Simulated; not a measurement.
# BGeHCl (quartet): one geometry, many settings

Aim: run BGeHCl (quartet) at one geometry under a spread of methods and options, and see what each costs and gives.

Computed with an electronic-structure code, Gaussian basis. Level: the settings change from run to run.

25 further runs of the same task are left out: 9 that didn't finish, 16 set aside as unsound or not needed.

## (1) What is computed

The geometry is a PBE0/def2-TZVP stationary point (not a proven minimum). No spin-orbit coupling is included. The filled d shell of Ge may be among the frozen orbitals whatever the setting's name suggests; the logs give the count.

4 atoms, charge 0, spin multiplicity 4.

Atoms are counted from 1 here; the program's logs count them from 0.

Bond lengths: Cl1–B2 1.724 Å, B2–Ge3 2.007 Å, Ge3–H4 1.547 Å. Angles: Cl1–B2–Ge3 123.1°, B2–Ge3–H4 123.1°.

## (2) CCSD on ROHF/cc-pVDZ

in.yaml reads:

```yaml
crystal:
  periodic: [false, false, false]
  atoms:
    - {symbol: Cl, position_ang: [0.000000, -0.101777, 2.160962]}
    - {symbol: B, position_ang: [0.000000, 0.791619, 0.686080]}
    - {symbol: Ge, position_ang: [0.000000, -0.078196, -1.122868]}
    - {symbol: H, position_ang: [0.000000, 0.724557, -2.445252]}
basis:
  gaussian: {orbitals: cc-pVDZ}
magnetization: {spin_polarized: false, initial_magnetization: 3}
correlation: {method: ccsd, electrons: outside_noble_gas}
```

Started as:

```console
dft run in.yaml --threads 1 --pin off --events-out ev --progress --plain --max-ram 2393MiB
```

The program printed:

```text
Functional definition: HF
  name "HF"
  cite "Fock, Z. Phys. 61, 126 (1930) doi:10.1007/BF01340294"
  parent pbe
  exchange = exact_x
  correlation = 0
698 factors; integrals over basis functions are off by at most 1.1e-3 eV
mean field evaluation 1: about -69660.1370 eV, gradient 1.2e1 eV
mean field evaluation 2: about -69660.1720 eV, gradient 1.2e1 eV
mean field evaluation 4: about -69661.7393 eV, gradient 1.9e0 eV
mean field evaluation 8: about -69661.7848 eV, gradient 2.3e-1 eV
mean field evaluation 16: about -69660.1364 eV, gradient 1.2e1 eV
mean field evaluation 32: about -69659.7841 eV, gradient 4.8e-2 eV
mean field -69661.78571669 eV, -2560.0234066339 hartree, gradient 2.2e-6 eV, S^2 3.750000; 1 other end points of the search recorded, 0 dependent functions left out
mean field evaluation 64: about -69661.7750 eV, gradient 1.9e0 eV
determinant -69661.78571669 eV, -2560.0234066339 hartree, with singles and doubles -69669.66326422 eV, -2560.3129011663 hartree
determinant -69659.78405264 eV, -2559.9498468371 hartree, with singles and doubles -69667.85944275 eV, -2560.2466119500 hartree
20 core orbitals not correlated: weight in the atoms' cores, before any rotation towards them, 1.000 or more for the frozen orbitals, at most 0.000 for the correlated occupied ones
reference -69661.78571669 eV, -2560.0234066339 hartree; 9, 6 occupied and 35, 38 virtual orbitals, 698 factors
second order -6.86927366 eV of doubles, -0.04945899 eV of singles
cycle   1  -7.87767186 eV  change   -1.2e-4 eV  update   1.2e-3
cycle   2  -7.87776193 eV  change   -9.0e-5 eV  update   7.3e-4
cycle   3  -7.87775603 eV  change    5.9e-6 eV  update   4.0e-4
cycle   4  -7.87777938 eV  change   -2.3e-5 eV  update   1.3e-4
cycle   5  -7.87792943 eV  change   -1.5e-4 eV  update   4.6e-5
cycle   6  -7.87799667 eV  change   -6.7e-5 eV  update   2.2e-5
cycle   7  -7.87798235 eV  change    1.4e-5 eV  update   1.1e-5
cycle   8  -7.87797071 eV  change    1.2e-5 eV  update   4.7e-6
Total energy: -69669.66368740 eV, -2560.3129167176 hartree
```

It took 3.8 s on 1 thread of Intel Xeon Platinum 8488C, shared host.

From the report: correlation -7.8780 eV; T1 0.024; largest double amplitude 0.04.

## (3) BCCD(T)/6-31G

in.yaml: that of step 2 with these lines changed.

```diff
@@ -8,4 +8,5 @@
 basis:
-  gaussian: {orbitals: cc-pVDZ}
-magnetization: {spin_polarized: false, initial_magnetization: 3}
-correlation: {method: ccsd, electrons: outside_noble_gas}
+  gaussian: {orbitals: 6-31G}
+magnetization: {spin_polarized: true, initial_magnetization: 3}
+hamiltonian: {xc: {name: B3LYP}}
+correlation: {method: bccd_t, electrons: outside_noble_gas}
```

The command is unchanged.

The program printed:

```text
Functional definition: B3LYP
  name "B3LYP"
  cite "Stephens, Devlin, Chabalowski & Frisch, J. Phys. Chem. 98, 11623 (1994) doi:10.1021/j100096a001"
  cite "Becke, Phys. Rev. A 38, 3098 (1988) doi:10.1103/PhysRevA.38.3098"
  cite "Lee, Yang & Parr, Phys. Rev. B 37, 785 (1988) doi:10.1103/PhysRevB.37.785"
  cite "Vosko, Wilk & Nusair, Can. J. Phys. 58, 1200 (1980) doi:10.1139/p80-159"
  parameter a0 = 0.2
  parameter ax = 0.72
  parameter ac = 0.81
  exchange = (1 - a0 - ax)*slater_x + ax*b88_x + a0*exact_x
  correlation = (1 - ac)*vwn_rpa_c + ac*lyp_c
548 factors; integrals over basis functions are off by at most 4.3e-4 eV
mean field evaluation 1: about -69720.0724 eV, gradient 9.8e0 eV
mean field evaluation 2: about -69720.0981 eV, gradient 9.7e0 eV
mean field evaluation 4: about -69720.7939 eV, gradient 1.3e0 eV
mean field evaluation 8: about -69720.8134 eV, gradient 5.0e-2 eV
mean field evaluation 16: about -69720.8135 eV, gradient 2.0e-5 eV
mean field -69720.81345476 eV, -2562.1926359976 hartree, gradient 3.3e-6 eV, S^2 3.752478; 0 other end points of the search recorded, 0 dependent functions left out
20 core orbitals not correlated: weight in the atoms' cores, before any rotation towards them, 0.997 or more for the frozen orbitals, at most 0.000 for the correlated occupied ones
reference -69651.19900488 eV, -2559.6343521510 hartree; 9, 6 occupied and 24, 27 virtual orbitals, 548 factors
second order -3.29988535 eV of doubles, -0.31351682 eV of singles
cycle   1  -3.82709332 eV  change   -2.3e-1 eV  update   8.5e-2
cycle   2  -3.98834274 eV  change   -1.6e-1 eV  update   2.9e-2
cycle   3  -4.05710864 eV  change   -6.9e-2 eV  update   1.3e-2
cycle   4  -4.05980265 eV  change   -2.7e-3 eV  update   4.3e-3
cycle   5  -4.05920516 eV  change    6.0e-4 eV  update   1.8e-3
cycle   6  -4.05882749 eV  change    3.8e-4 eV  update   7.2e-4
cycle   7  -4.05870280 eV  change    1.2e-4 eV  update   3.0e-4
cycle   8  -4.05869263 eV  change    1.0e-5 eV  update   1.3e-4
cycle   9  -4.05867726 eV  change    1.5e-5 eV  update   5.4e-5
cycle  10  -4.05867135 eV  change    5.9e-6 eV  update   2.4e-5
cycle  11  -4.05867154 eV  change   -1.9e-7 eV  update   1.1e-5
perturbative correction -0.13785803 eV, -0.0050661891 hartree
Total energy: -69655.39553445 eV, -2559.7885717680 hartree
```

It took 2.8 s on 1 thread of Intel Xeon Platinum 8488C, shared host.

From the report: ⟨S²⟩ of the determinant 3.752 (pure quartet: 3.75); correlation -4.1965 eV; largest double amplitude 0.03.

## (4) BCCD/cc-pVDZ

in.yaml: that of step 3 with these lines changed.

```diff
@@ -8,5 +8,6 @@
 basis:
-  gaussian: {orbitals: 6-31G}
+  gaussian: {orbitals: cc-pVDZ}
 magnetization: {spin_polarized: true, initial_magnetization: 3}
 hamiltonian: {xc: {name: B3LYP}}
-correlation: {method: bccd_t, electrons: outside_noble_gas}
+correlation: {method: bccd, electrons: outside_noble_gas}
+scf: {lower_state_search: off}
```

Same command.

The program printed:

```text
Functional definition: B3LYP
  name "B3LYP"
  cite "Stephens, Devlin, Chabalowski & Frisch, J. Phys. Chem. 98, 11623 (1994) doi:10.1021/j100096a001"
  cite "Becke, Phys. Rev. A 38, 3098 (1988) doi:10.1103/PhysRevA.38.3098"
  cite "Lee, Yang & Parr, Phys. Rev. B 37, 785 (1988) doi:10.1103/PhysRevB.37.785"
  cite "Vosko, Wilk & Nusair, Can. J. Phys. 58, 1200 (1980) doi:10.1139/p80-159"
  parameter a0 = 0.2
  parameter ax = 0.72
  parameter ac = 0.81
  exchange = (1 - a0 - ax)*slater_x + ax*b88_x + a0*exact_x
  correlation = (1 - ac)*vwn_rpa_c + ac*lyp_c
these checks for a lower state are left out or cut short: stability, starts, cluster_reference, orbital_swaps, neighbouring_geometries, increment
698 factors; integrals over basis functions are off by at most 1.1e-3 eV
mean field evaluation 1: about -69729.4223 eV, gradient 1.4e1 eV
mean field evaluation 2: about -69729.4654 eV, gradient 1.4e1 eV
mean field evaluation 4: about -69730.9692 eV, gradient 1.6e0 eV
mean field evaluation 8: about -69730.9975 eV, gradient 6.4e-2 eV
mean field evaluation 16: about -69730.9975 eV, gradient 4.7e-5 eV
mean field -69730.99751688 eV, -2562.5668933777 hartree, gradient 4.9e-6 eV, S^2 3.753056; 0 other end points of the search recorded, 0 dependent functions left out
20 core orbitals not correlated: weight in the atoms' cores, before any rotation towards them, 0.999 or more for the frozen orbitals, at most 0.000 for the correlated occupied ones
reference -69661.15756012 eV, -2560.0003223058 hartree; 9, 6 occupied and 35, 38 virtual orbitals, 698 factors
second order -7.30336045 eV of doubles, -0.31785197 eV of singles
cycle   1  -8.00569574 eV  change   -3.9e-1 eV  update   8.0e-2
cycle   2  -8.18891948 eV  change   -1.8e-1 eV  update   2.9e-2
cycle   3  -8.26329229 eV  change   -7.4e-2 eV  update   1.2e-2
cycle   4  -8.26598253 eV  change   -2.7e-3 eV  update   4.5e-3
cycle   5  -8.26506085 eV  change    9.2e-4 eV  update   2.3e-3
cycle   6  -8.26433083 eV  change    7.3e-4 eV  update   9.4e-4
cycle   7  -8.26427510 eV  change    5.6e-5 eV  update   4.4e-4
cycle   8  -8.26434216 eV  change   -6.7e-5 eV  update   2.1e-4
cycle   9  -8.26431052 eV  change    3.2e-5 eV  update   1.0e-4
cycle  10  -8.26430415 eV  change    6.4e-6 eV  update   4.2e-5
cycle  11  -8.26431543 eV  change   -1.1e-5 eV  update   1.9e-5
cycle  12  -8.26431426 eV  change    1.2e-6 eV  update   8.7e-6
Total energy: -69669.42187438 eV, -2560.3040302531 hartree
Checks for a lower state left out: stability, starts, cluster_reference, orbital_swaps, neighbouring_geometries, increment
```

Wall time 2.9 s (1 thread of Intel Xeon Platinum 8488C, shared host).

From the report: ⟨S²⟩ of the determinant 3.753 (pure quartet: 3.75); correlation -8.2643 eV; largest double amplitude 0.04.

## (5) HF/6-31G

in.yaml reads:

```yaml
crystal:
  periodic: [false, false, false]
  atoms:
    - {symbol: Cl, position_ang: [0.000000, -0.101777, 2.160962]}
    - {symbol: B, position_ang: [0.000000, 0.791619, 0.686080]}
    - {symbol: Ge, position_ang: [0.000000, -0.078196, -1.122868]}
    - {symbol: H, position_ang: [0.000000, 0.724557, -2.445252]}
basis:
  gaussian: {orbitals: 6-31G}
magnetization: {spin_polarized: false, initial_magnetization: 3}
hamiltonian: {xc: hf}
scf: {lower_state_search: light}
output: {orbitals: {seedname: orbitals}}
```

Same command.

The program printed:

```text
Functional definition: HF
  name "HF"
  cite "Fock, Z. Phys. 61, 126 (1930) doi:10.1007/BF01340294"
  parent pbe
  exchange = exact_x
  correlation = 0
548 factors; integrals over basis functions are off by at most 4.3e-4 eV
mean field evaluation 1: about -69650.0901 eV, gradient 1.2e1 eV
mean field evaluation 2: about -69650.1668 eV, gradient 1.2e1 eV
mean field evaluation 4: about -69651.7034 eV, gradient 2.3e0 eV
mean field evaluation 8: about -69651.7438 eV, gradient 1.3e-1 eV
mean field evaluation 16: about -69651.7443 eV, gradient 3.1e-5 eV
mean field -69651.74425975 eV, -2559.6543898978 hartree, gradient 3.1e-5 eV, S^2 3.750000; 0 other end points of the search recorded, 0 dependent functions left out
reference -69651.74425975 eV, -2559.6543898978 hartree; 29, 26 occupied and 24, 27 virtual orbitals, 548 factors
Total energy: -69651.74425975 eV, -2559.6543898978 hartree
```

It took 0.69 s on 1 thread of Intel Xeon Platinum 8488C, shared host.

## (6) NEVPT2(11,8)/STO-3G

in.yaml: that of step 5 with these lines changed.

```diff
@@ -8,6 +8,4 @@
 basis:
-  gaussian: {orbitals: 6-31G}
+  gaussian: {orbitals: STO-3G}
 magnetization: {spin_polarized: false, initial_magnetization: 3}
-hamiltonian: {xc: hf}
-scf: {lower_state_search: light}
-output: {orbitals: {seedname: orbitals}}
+correlation: {method: sc_nevpt2, electrons: outside_noble_gas, active_space: {window: {electrons: 11, orbitals: 8}, states: [{multiplicity: 4, weights: [1, 0.5, 1]}, {multiplicity: 6, weights: [1]}], root: 0}}
```

Launched as before.

The program printed:

```text
Functional definition: HF
  name "HF"
  cite "Fock, Z. Phys. 61, 126 (1930) doi:10.1007/BF01340294"
  parent pbe
  exchange = exact_x
  correlation = 0
486 factors; integrals over basis functions are off by at most 4.3e-8 eV
mean field evaluation 1: about -68874.9040 eV, gradient 1.3e1 eV
mean field evaluation 2: about -68874.9419 eV, gradient 1.3e1 eV
mean field evaluation 4: about -68876.6883 eV, gradient 1.8e0 eV
mean field evaluation 8: about -68876.7101 eV, gradient 1.5e-2 eV
mean field -68876.71014438 eV, -2531.1724114952 hartree, gradient 1.7e-6 eV, S^2 3.750000; 0 other end points of the search recorded, 0 dependent functions left out
reference -68876.71014438 eV, -2531.1724114952 hartree; 29, 26 occupied and 4, 7 virtual orbitals, 486 factors
state -68876.87111666 eV, -2531.1783271171 hartree
state -68874.88383238 eV, -2531.1052957669 hartree
state -68872.58429008 eV, -2531.0207891460 hartree
state -68876.87111666 eV, -2531.1783271171 hartree; corrected -68878.10631746 eV, -2531.2237199095 hartree
state -68874.88383238 eV, -2531.1052957669 hartree; corrected -68875.97148503 eV, -2531.1452662646 hartree
state -68872.58429008 eV, -2531.0207891460 hartree; corrected -68873.74914823 eV, -2531.0635968935 hartree
state -68870.68665286 eV, -2530.9510522644 hartree
state -68870.68665286 eV, -2530.9510522644 hartree; corrected -68871.60183067 eV, -2530.9846844286 hartree
Total energy: -68878.10631746 eV, -2531.2237199095 hartree
```

It took 2.8 s on 1 thread of Intel Xeon Platinum 8488C, shared host.

From the report: 280 determinants; active occupations (of the averaged states) 2.00, 2.00, 1.99, 1.58, 1.12, 0.87, 0.83, 0.62.

## (7) CCSD(T) on ROHF/cc-pVDZ

in.yaml reads:

```yaml
crystal:
  periodic: [false, false, false]
  atoms:
    - {symbol: Cl, position_ang: [0.000000, -0.101777, 2.160962]}
    - {symbol: B, position_ang: [0.000000, 0.791619, 0.686080]}
    - {symbol: Ge, position_ang: [0.000000, -0.078196, -1.122868]}
    - {symbol: H, position_ang: [0.000000, 0.724557, -2.445252]}
basis:
  gaussian: {orbitals: cc-pVDZ, fitting: {mean_field: def2-universal-jkfit}, point_charges: [{charge: -0.50, position_ang: [2.573, -0.684, 0.429]}]}
magnetization: {spin_polarized: false, initial_magnetization: 3}
correlation: {method: ccsd_t, electrons: outside_noble_gas}
```

Same command.

The program printed:

```text
Functional definition: HF
  name "HF"
  cite "Fock, Z. Phys. 61, 126 (1930) doi:10.1007/BF01340294"
  parent pbe
  exchange = exact_x
  correlation = 0
487 factors; integrals over basis functions are off by at most 3.7e-1 eV
mean field evaluation 1: about -69660.3195 eV, gradient 1.2e1 eV
mean field evaluation 2: about -69661.7103 eV, gradient 4.8e0 eV
mean field evaluation 4: about -69661.9586 eV, gradient 4.7e-1 eV
mean field evaluation 8: about -69660.3197 eV, gradient 1.2e1 eV
mean field evaluation 16: about -69659.8959 eV, gradient 1.3e0 eV
mean field evaluation 32: about -69659.8177 eV, gradient 3.1e-1 eV
mean field -69661.96379629 eV, -2560.0299509386 hartree, gradient 1.7e-6 eV, S^2 3.750000; 1 other end points of the search recorded, 0 dependent functions left out
determinant -69661.96379629 eV, -2560.0299509386 hartree, with singles and doubles -69669.83057509 eV, -2560.3190497271 hartree
determinant -69659.81387794 eV, -2559.9509428968 hartree, with singles and doubles -69667.87907042 eV, -2560.2473332536 hartree
20 core orbitals not correlated: weight in the atoms' cores, before any rotation towards them, 1.000 or more for the frozen orbitals, at most 0.000 for the correlated occupied ones
reference -69661.96379629 eV, -2560.0299509386 hartree; 9, 6 occupied and 35, 38 virtual orbitals, 487 factors
second order -6.85269482 eV of doubles, -0.05040153 eV of singles
cycle   1  -7.86691786 eV  change   -1.4e-4 eV  update   1.3e-3
cycle   2  -7.86700434 eV  change   -8.6e-5 eV  update   8.0e-4
cycle   3  -7.86700864 eV  change   -4.3e-6 eV  update   4.5e-4
cycle   4  -7.86703087 eV  change   -2.2e-5 eV  update   1.5e-4
cycle   5  -7.86720207 eV  change   -1.7e-4 eV  update   5.7e-5
cycle   6  -7.86728301 eV  change   -8.1e-5 eV  update   3.0e-5
cycle   7  -7.86726016 eV  change    2.3e-5 eV  update   1.6e-5
cycle   8  -7.86724436 eV  change    1.6e-5 eV  update   7.8e-6
perturbative correction -0.23909179 eV, -0.0087864613 hartree
Total energy: -69670.07013244 eV, -2560.3278532976 hartree
```

Wall time 3.1 s (1 thread of Intel Xeon Platinum 8488C, shared host).

From the report: correlation -8.1063 eV; T1 0.024; largest double amplitude 0.04.

## (8) The runs in one table

Where basis and cores are those of an earlier UCCSDT(Q)/cc-pVDZ run (-69669.9677 eV), and the state is the same kind, the miss against it is given.

| level | correlated | functions | energy (eV) | from UCCSDT(Q) (meV) | time |
| --- | --- | --- | --- | --- | --- |
| CCSD on ROHF/cc-pVDZ | outside noble gas | 64 | -69669.6637 | 304.0 | 3.8 s |
| BCCD(T)/6-31G (on B3LYP orbitals) | outside noble gas | 53 | -69655.3955 |  | 2.8 s |
| BCCD/cc-pVDZ (on B3LYP orbitals) | outside noble gas | 64 | -69669.4219 | 545.8 | 2.9 s |
| HF/6-31G |  | 53 | -69651.7443 |  | 0.69 s |
| NEVPT2(11,8)/STO-3G (lowest root of an average) | outside noble gas | 33 | -68878.1063 |  | 2.8 s |
| CCSD(T) on ROHF/cc-pVDZ (beside a point charge) | outside noble gas | 64 | -69670.0701 |  | 3.1 s |

## (9) Summary of results

```
quantity                        value
    runs                            6
quickest             HF/6-31G, 0.69 s
 slowest  CCSD on ROHF/cc-pVDZ, 3.8 s
```

What this shows: Total energies in different bases, with other cores or another treatment of relativity can't be set against each other. CCSD on ROHF/cc-pVDZ took 6 times as long as HF/6-31G; the jobs differ in more than the method. Among the correlated runs with a miss given, it spans +304 to +546 meV. Cores frozen from Kohn-Sham orbitals shift the total energy.
